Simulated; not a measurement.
# BGeO+ (triplet): one geometry, many settings

What do other methods and options give for BGeO+ (triplet) at this geometry, and how long do they take?

The runs use an electronic-structure code, Gaussian basis; the settings change from run to run.

15 further runs of the same task are left out: 7 that didn't finish, 8 set aside as unsound or not needed. Runs told in other sessions of the task aren't counted.

### Step 1. The geometry

The geometry is a PBE0/def2-TZVP stationary point (not a proven minimum) of the parent state, kept for this charge and spin. No spin-orbit coupling is included. The filled d shell of Ge may be among the frozen orbitals whatever the setting's name suggests.

3 atoms, charge 1, spin multiplicity 3.

Atoms are counted from 1 here; the program's logs count them from 0.

Bond lengths: Ge1–B2 2.094 Å, B2–O3 1.207 Å. Angles: Ge1–B2–O3 180.0°.

### Step 2. HF (ROHF)/def2-SVP

in.yaml reads:

```yaml
crystal:
  periodic: [false, false, false]
  atoms:
    - {symbol: Ge, position_ang: [0.000000, 0.000000, 1.798600]}
    - {symbol: B, position_ang: [0.000000, 0.000000, -0.295700]}
    - {symbol: O, position_ang: [0.000000, 0.000000, -1.502900]}
basis:
  gaussian: {orbitals: def2-SVP}
total_charge: 1
magnetization: {spin_polarized: false, initial_magnetization: 2}
hamiltonian: {xc: hf}
scf: {lower_state_search: off}
output: {orbitals: {seedname: orbitals}}
```

Run with:

```console
dft run in.yaml --threads 1 --pin off --events-out ev --progress --plain --max-ram 2393MiB
```

Output:

```text
Functional definition: HF
  name "HF"
  cite "Fock, Z. Phys. 61, 126 (1930) doi:10.1007/BF01340294"
  parent pbe
  exchange = exact_x
  correlation = 0
these checks for a lower state are left out or cut short: stability, starts, cluster_reference, orbital_swaps, neighbouring_geometries, increment
587 factors; integrals over basis functions are off by at most 1.1e-3 eV
mean field evaluation 1: about -59148.0869 eV, gradient 7.2e1 eV
mean field evaluation 2: about -59148.1679 eV, gradient 7.1e1 eV
mean field evaluation 4: about -59158.5312 eV, gradient 3.6e1 eV
mean field evaluation 8: about -59163.4190 eV, gradient 7.1e-1 eV
mean field evaluation 16: about -59163.4505 eV, gradient 2.6e-5 eV
mean field -59163.45049722 eV, -2174.2167033457 hartree, gradient 3.7e-6 eV, S^2 2.000000; 0 other end points of the search recorded, 0 dependent functions left out
reference -59163.45049722 eV, -2174.2167033457 hartree; 23, 21 occupied and 37, 39 virtual orbitals, 587 factors
Total energy: -59163.45049722 eV, -2174.2167033457 hartree
Checks for a lower state left out: stability, starts, cluster_reference, orbital_swaps, neighbouring_geometries, increment
```

Wall time 0.88 s (1 thread of Intel Xeon at 2.80GHz, shared host).

### Step 3. MP2 on UHF/cc-pVDZ

in.yaml reads:

```yaml
crystal:
  periodic: [false, false, false]
  atoms:
    - {symbol: Ge, position_ang: [0.000000, 0.000000, 1.798600]}
    - {symbol: B, position_ang: [0.000000, 0.000000, -0.295700]}
    - {symbol: O, position_ang: [0.000000, 0.000000, -1.502900]}
basis:
  gaussian: {orbitals: cc-pVDZ}
total_charge: 1
magnetization: {spin_polarized: true, initial_magnetization: 2}
correlation: {method: mp2, electrons: outside_noble_gas}
```

The command is unchanged.

Output, cut to the lines that bear on the results:

```text
Functional definition: HF
  name "HF"
  cite "Fock, Z. Phys. 61, 126 (1930) doi:10.1007/BF01340294"
  parent pbe
[...]
589 factors; integrals over basis functions are off by at most 7.9e-4 eV
[...]
mean field -59172.28006885 eV, -2174.5411841183 hartree, gradient 4.2e-6 eV, S^2 2.056720; 13 other end points of the search recorded, 0 dependent functions left out
16 core orbitals not correlated: weight in the atoms' cores, before any rotation towards them, 1.000 or more for the frozen orbitals, at most 0.000 for the correlated occupied ones
reference -59172.28006885 eV, -2174.5411841183 hartree; 7, 5 occupied and 32, 34 virtual orbitals, 589 factors
second order -8.05399954 eV of doubles, -0.00000000 eV of singles
Total energy: -59180.33406839 eV, -2174.8371631421 hartree
```

Wall time 13 s (1 thread of Intel Xeon at 2.80GHz, shared host).

From the report: ⟨S²⟩ of the determinant 2.057 (pure triplet: 2.00).

### Step 4. BCCD(T) on UHF/STO-3G

Changes to in.yaml since step 3:

```diff
@@ -7,5 +7,7 @@
 basis:
-  gaussian: {orbitals: cc-pVDZ}
+  gaussian: {orbitals: STO-3G}
 total_charge: 1
 magnetization: {spin_polarized: true, initial_magnetization: 2}
-correlation: {method: mp2, electrons: outside_noble_gas}
+correlation: {method: bccd_t, electrons: outside_noble_gas}
+accuracy: high
+scf: {omitted_lower_state_checks: [cluster_reference]}
```

Same command.

Output, cut to the lines that bear on the results:

```text
Functional definition: HF
  name "HF"
  cite "Fock, Z. Phys. 61, 126 (1930) doi:10.1007/BF01340294"
  parent pbe
[...]
393 factors; integrals over basis functions are off by at most 2.1e-8 eV
[...]
mean field -58496.37045593 eV, -2149.7019639913 hartree, gradient 2.4e-8 eV, S^2 2.175110; 11 other end points of the search recorded, 0 dependent functions left out
16 core orbitals not correlated, not the lowest: weight in the atoms' cores, before any rotation towards them, 0.967 or more for the frozen orbitals, at most 0.048 for the correlated occupied ones
reference -58496.37045593 eV, -2149.7019639913 hartree; 7, 5 occupied and 5, 7 virtual orbitals, 393 factors
second order -3.52931518 eV of doubles, -0.00000000 eV of singles
cycle   1  -3.52586288 eV  change    3.5e-3 eV  update   1.3e-1
[...]
cycle  29  -4.12978853 eV  change  -7.0e-10 eV  update  8.3e-10
perturbative correction -0.29490995 eV, -0.0108377407 hartree
Total energy: -58500.79515441 eV, -2149.8645686613 hartree
Checks for a lower state left out: cluster_reference
```

Wall time 4.7 s (1 thread of Intel Xeon at 2.80GHz, shared host).

From the report: ⟨S²⟩ of the determinant 2.175 (pure triplet: 2.00); correlation -4.4247 eV; largest double amplitude 0.11.

### Step 5. BCCD(T) on UHF/STO-3G

Changes to in.yaml since step 4:

```diff
@@ -7,3 +7,3 @@
 basis:
-  gaussian: {orbitals: STO-3G}
+  gaussian: {orbitals: STO-3G, fitting: {mean_field: def2-universal-jkfit}}
 total_charge: 1
@@ -11,3 +11,2 @@
 correlation: {method: bccd_t, electrons: outside_noble_gas}
-accuracy: high
-scf: {omitted_lower_state_checks: [cluster_reference]}
+output: {forces: true}
```

Launched as before.

Output, cut to the lines that bear on the results:

```text
Functional definition: HF
  name "HF"
  cite "Fock, Z. Phys. 61, 126 (1930) doi:10.1007/BF01340294"
  parent pbe
[...]
418 factors; integrals over basis functions are off by at most 1.6e-2 eV
[...]
mean field -58496.38867150 eV, -2149.7026334014 hartree, gradient 1.8e-6 eV, S^2 2.175108; 12 other end points of the search recorded, 0 dependent functions left out
determinant -58496.38867150 eV, -2149.7026334014 hartree, with singles and doubles -58500.59499937 eV, -2149.8572130993 hartree
determinant -58494.88355098 eV, -2149.6473212424 hartree, with singles and doubles -58497.68625503 eV, -2149.7503187166 hartree
determinant -58494.75504808 eV, -2149.6425988479 hartree, with singles and doubles -58497.46872083 eV, -2149.7423244821 hartree
determinant -58492.95402666 eV, -2149.5764125314 hartree, with singles and doubles -58496.82864085 eV, -2149.7188019765 hartree
16 core orbitals not correlated, not the lowest: weight in the atoms' cores, before any rotation towards them, 0.967 or more for the frozen orbitals, at most 0.048 for the correlated occupied ones
reference -58496.38867150 eV, -2149.7026334014 hartree; 7, 5 occupied and 5, 7 virtual orbitals, 418 factors
second order -3.52944331 eV of doubles, -0.00000000 eV of singles
cycle   1  -4.13807934 eV  change    6.8e-2 eV  update   4.0e-2
[...]
cycle  16  -4.12996252 eV  change    5.2e-7 eV  update   4.3e-7
perturbative correction -0.29493280 eV, -0.0108385805 hartree
[...]
Total energy: -58500.81356683 eV, -2149.8652453053 hartree
Atom 0 at     0.000000     0.000000     1.798600 Å, force     0.000000     0.000000    -1.442753 eV/Å
Atom 1 at     0.000000     0.000000    -0.295700 Å, force    -0.000000    -0.000000     3.626235 eV/Å
Atom 2 at     0.000000     0.000000    -1.502900 Å, force     0.000000     0.000000    -2.183482 eV/Å
Dipole moment:    -0.000000    -0.000000     0.691386 e Å
```

It took 21 s on 1 thread of Intel Xeon at 2.80GHz, shared host.

From the report: ⟨S²⟩ of the determinant 2.175 (pure triplet: 2.00); correlation -4.4249 eV; largest double amplitude 0.11.

### Step 6. CISD/x2c-TZVPPall

in.yaml reads:

```yaml
crystal:
  periodic: [false, false, false]
  atoms:
    - {symbol: Ge, position_ang: [0.000000, 0.000000, 1.798600]}
    - {symbol: B, position_ang: [0.000000, 0.000000, -0.295700]}
    - {symbol: O, position_ang: [0.000000, 0.000000, -1.502900]}
basis:
  gaussian: {orbitals: x2c-TZVPPall}
total_charge: 1
magnetization: {spin_polarized: false, initial_magnetization: 2}
hamiltonian: {pseudopotentials: {relativity: scalar}}
correlation: {active_space: {ras: {orbitals: [5, 2, 87], electrons: 12, max_holes: 2, max_particles: 2}, fixed_orbitals: true}}
```

Launched as before.

Output, cut to the lines that bear on the results:

```text
Functional definition: HF
  name "HF"
  cite "Fock, Z. Phys. 61, 126 (1930) doi:10.1007/BF01340294"
  parent pbe
[...]
731 factors; integrals over basis functions are off by at most 1.3e-3 eV
[...]
mean field -59766.83510028 eV, -2196.3906785195 hartree, gradient 3.6e-6 eV, S^2 2.000000; 8 other end points of the search recorded, 0 dependent functions left out
reference -59766.83510028 eV, -2196.3906785195 hartree; 23, 21 occupied and 87, 89 virtual orbitals, 731 factors
state -59776.15072055 eV, -2196.7330212500 hartree
Total energy: -59776.15072055 eV, -2196.7330212500 hartree
Relativity: scalar
```

It took 83 s on 1 thread of Intel Xeon at 2.80GHz, shared host; peak memory 0.55 GiB.

From the report: 425,180 determinants.

### Step 7. CCSD(T) on UHF/cc-pVDZ

in.yaml reads:

```yaml
crystal:
  periodic: [false, false, false]
  atoms:
    - {symbol: Ge, position_ang: [0.000000, 0.000000, 1.798600]}
    - {symbol: B, position_ang: [0.000000, 0.000000, -0.295700]}
    - {symbol: O, position_ang: [0.000000, 0.000000, -1.502900]}
basis:
  gaussian: {orbitals: cc-pVDZ, point_charges: [{charge: -0.50, position_ang: [2.625, -0.705, 0.981]}]}
total_charge: 1
magnetization: {spin_polarized: true, initial_magnetization: 2}
correlation: {method: ccsd_t, electrons: outside_noble_gas}
accuracy: high
```

Launched as before.

Output, cut to the lines that bear on the results:

```text
Functional definition: HF
  name "HF"
  cite "Fock, Z. Phys. 61, 126 (1930) doi:10.1007/BF01340294"
  parent pbe
[...]
1042 factors; integrals over basis functions are off by at most 4.4e-9 eV
[...]
mean field -59175.19905400 eV, -2174.6484548438 hartree, gradient 3.0e-8 eV, S^2 2.035111; 15 other end points of the search recorded, 0 dependent functions left out
determinant -59175.19905400 eV, -2174.6484548438 hartree, with singles and doubles -59183.56864800 eV, -2174.9560317505 hartree
determinant -59174.86836701 eV, -2174.6363023211 hartree, with singles and doubles -59183.24500516 eV, -2174.9441380953 hartree
determinant -59174.38314160 eV, -2174.6184706164 hartree, with singles and doubles -59181.72816666 eV, -2174.8883953087 hartree
determinant -59174.32923275 eV, -2174.6164895025 hartree, with singles and doubles -59181.71129346 eV, -2174.8877752301 hartree
[...]
determinant -59173.88206224 eV, -2174.6000562895 hartree, with singles and doubles -59181.23578821 eV, -2174.8703007342 hartree
determinant -59175.19905400 eV, -2174.6484548438 hartree, with singles and doubles -59183.57577357 eV, -2174.9562936102 hartree
determinant -59174.86836701 eV, -2174.6363023211 hartree, with singles and doubles -59183.25274252 eV, -2174.9444224379 hartree
16 core orbitals not correlated: weight in the atoms' cores, before any rotation towards them, 1.000 or more for the frozen orbitals, at most 0.000 for the correlated occupied ones
reference -59175.19905400 eV, -2174.6484548438 hartree; 7, 5 occupied and 32, 34 virtual orbitals, 1042 factors
second order -8.01431128 eV of doubles, -0.00000000 eV of singles
cycle   1  -8.37672034 eV  change   -7.6e-7 eV  update   3.9e-6
[...]
cycle  16  -8.37672197 eV  change   6.6e-10 eV  update   1.4e-9
perturbative correction -0.35506908 eV, -0.0130485479 hartree
Total energy: -59183.93084504 eV, -2174.9693422461 hartree
```

It took 68 s on 1 thread of Intel Xeon at 2.80GHz, shared host.

From the report: ⟨S²⟩ of the determinant 2.035 (pure triplet: 2.00); correlation -8.7318 eV; T1 0.033; largest double amplitude 0.06.

### Step 8. BCCD(T) on UHF/cc-pVDZ

in.yaml reads:

```yaml
crystal:
  periodic: [false, false, false]
  atoms:
    - {symbol: Ge, position_ang: [0.000000, 0.000000, 1.798600]}
    - {symbol: B, position_ang: [0.000000, 0.000000, -0.295700]}
    - {symbol: O, position_ang: [0.000000, 0.000000, -1.502900]}
basis:
  gaussian: {orbitals: cc-pVDZ}
total_charge: 1
magnetization: {spin_polarized: true, initial_magnetization: 2}
correlation: {method: bccd_t, electrons: outside_noble_gas, diis_vectors: 12}
scf: {omitted_lower_state_checks: [cluster_reference]}
```

The command is unchanged.

Output, cut to the lines that bear on the results:

```text
Functional definition: HF
  name "HF"
  cite "Fock, Z. Phys. 61, 126 (1930) doi:10.1007/BF01340294"
  parent pbe
[...]
589 factors; integrals over basis functions are off by at most 7.9e-4 eV
[...]
mean field -59172.28006885 eV, -2174.5411841183 hartree, gradient 4.2e-6 eV, S^2 2.056720; 13 other end points of the search recorded, 0 dependent functions left out
16 core orbitals not correlated: weight in the atoms' cores, before any rotation towards them, 1.000 or more for the frozen orbitals, at most 0.000 for the correlated occupied ones
reference -59172.28006885 eV, -2174.5411841183 hartree; 7, 5 occupied and 32, 34 virtual orbitals, 589 factors
second order -8.05399954 eV of doubles, -0.00000000 eV of singles
cycle   1  -7.84130201 eV  change    2.1e-1 eV  update   1.3e-1
[...]
cycle  14  -8.38264442 eV  change    4.9e-6 eV  update   1.1e-5
perturbative correction -0.43149434 eV, -0.0158571244 hartree
Total energy: -59181.09420761 eV, -2174.8650977433 hartree
Checks for a lower state left out: cluster_reference
```

Wall time 18 s (1 thread of Intel Xeon at 2.80GHz, shared host).

From the report: ⟨S²⟩ of the determinant 2.057 (pure triplet: 2.00); correlation -8.8141 eV; largest double amplitude 0.07.

### Step 9. CISD/aug-cc-pVDZ

in.yaml reads:

```yaml
crystal:
  periodic: [false, false, false]
  atoms:
    - {symbol: Ge, position_ang: [0.000000, 0.000000, 1.798600]}
    - {symbol: B, position_ang: [0.000000, 0.000000, -0.295700]}
    - {symbol: O, position_ang: [0.000000, 0.000000, -1.502900]}
basis:
  gaussian: {orbitals: aug-cc-pVDZ}
total_charge: 1
magnetization: {spin_polarized: false, initial_magnetization: 2}
correlation: {active_space: {ras: {orbitals: [5, 2, 59], electrons: 12, max_holes: 2, max_particles: 2}, fixed_orbitals: true}}
scf: {lower_state_search: full}
output: {forces: true}
```

The command is unchanged.

Output, cut to the lines that bear on the results:

```text
Functional definition: HF
  name "HF"
  cite "Fock, Z. Phys. 61, 126 (1930) doi:10.1007/BF01340294"
  parent pbe
[...]
859 factors; integrals over basis functions are off by at most 6.4e-4 eV
[...]
mean field -59172.25057765 eV, -2174.5401003367 hartree, gradient 1.3e-6 eV, S^2 2.000000; 15 other end points of the search recorded, 0 dependent functions left out
reference -59172.25057765 eV, -2174.5401003367 hartree; 23, 21 occupied and 59, 61 virtual orbitals, 859 factors
state -59180.28367453 eV, -2174.8353112018 hartree
[...]
Total energy: -59180.28367453 eV, -2174.8353112018 hartree
Atom 0 at     0.000000     0.000000     1.798600 Å, force     0.000000     0.000000     0.035812 eV/Å
Atom 1 at     0.000000     0.000000    -0.295700 Å, force    -0.000000    -0.000000    -0.828526 eV/Å
Atom 2 at     0.000000     0.000000    -1.502900 Å, force     0.000000    -0.000000     0.792714 eV/Å
Dipole moment:    -0.000000     0.000000     1.016261 e Å
```

It took 79 s on 1 thread of Intel Xeon at 2.80GHz, shared host; peak memory 0.62 GiB.

From the report: 197,820 determinants.

### Step 10. NEVPT4(SD)(6,5)/STO-3G

in.yaml reads:

```yaml
crystal:
  periodic: [false, false, false]
  atoms:
    - {symbol: Ge, position_ang: [0.000000, 0.000000, 1.798600]}
    - {symbol: B, position_ang: [0.000000, 0.000000, -0.295700]}
    - {symbol: O, position_ang: [0.000000, 0.000000, -1.502900]}
basis:
  gaussian: {orbitals: STO-3G}
total_charge: 1
magnetization: {spin_polarized: false, initial_magnetization: 2}
hamiltonian: {pseudopotentials: {relativity: none}}
correlation: {method: fic_nevpt4_sd, electrons: valence, active_space: {window: {electrons: 6, orbitals: 5}, states: [{multiplicity: 3, weights: [1, 1]}]}}
```

Same command.

Output, cut to the lines that bear on the results:

```text
Functional definition: HF
  name "HF"
  cite "Fock, Z. Phys. 61, 126 (1930) doi:10.1007/BF01340294"
  parent pbe
[...]
377 factors; integrals over basis functions are off by at most 4.2e-8 eV
[...]
mean field -58496.28123515 eV, -2149.6986851883 hartree, gradient 1.7e-6 eV, S^2 2.000000; 8 other end points of the search recorded, 0 dependent functions left out
reference -58496.28123515 eV, -2149.6986851883 hartree; 23, 21 occupied and 5, 7 virtual orbitals, 377 factors
state -58496.45429810 eV, -2149.7050451344 hartree
state -58496.44650608 eV, -2149.7047587828 hartree
state -58496.45429810 eV, -2149.7050451344 hartree; corrected -58500.63226502 eV, -2149.8585825867 hartree
state -58496.44650608 eV, -2149.7047587828 hartree; corrected -58500.65315992 eV, -2149.8593504601 hartree
Total energy: -58500.64271247 eV, -2149.8589665234 hartree
```

It took 6.5 s on 1 thread of Intel Xeon at 2.80GHz, shared host.

From the report: 48 determinants; active occupations (of the averaged states) 2.00, 1.99, 1.00, 0.51, 0.51.

### Step 11. All runs side by side

| level | correlated | functions | energy (eV) | time |
| --- | --- | --- | --- | --- |
| HF (ROHF)/def2-SVP |  | 60 | -59163.4505 | 0.88 s |
| MP2 on UHF/cc-pVDZ | outside noble gas | 55 | -59180.3341 | 13 s |
| BCCD(T) on UHF/STO-3G | outside noble gas | 28 | -58500.7952 | 4.7 s |
| BCCD(T) on UHF/STO-3G | outside noble gas | 28 | -58500.8136 | 21 s |
| CISD/x2c-TZVPPall (relativity set) | outside noble gas | 110 | -59776.1507 | 83 s |
| CCSD(T) on UHF/cc-pVDZ (beside a point charge) | outside noble gas | 55 | -59183.9308 | 68 s |
| BCCD(T) on UHF/cc-pVDZ | outside noble gas | 55 | -59181.0942 | 18 s |
| CISD/aug-cc-pVDZ | outside noble gas | 82 | -59180.2837 | 79 s |
| NEVPT4(SD)(6,5)/STO-3G (mean of several states) | valence | 28 | -58500.6427 | 6.5 s |

### Step 12. Outcome

| quantity | value |
| --- | --- |
| runs | 9 |
| quickest | HF (ROHF)/def2-SVP, 0.88 s |
| slowest | CISD/x2c-TZVPPall (relativity set), 83 s |

What this shows: CISD/x2c-TZVPPall (relativity set) took 94 times as long as HF (ROHF)/def2-SVP; the jobs differ in more than the method.
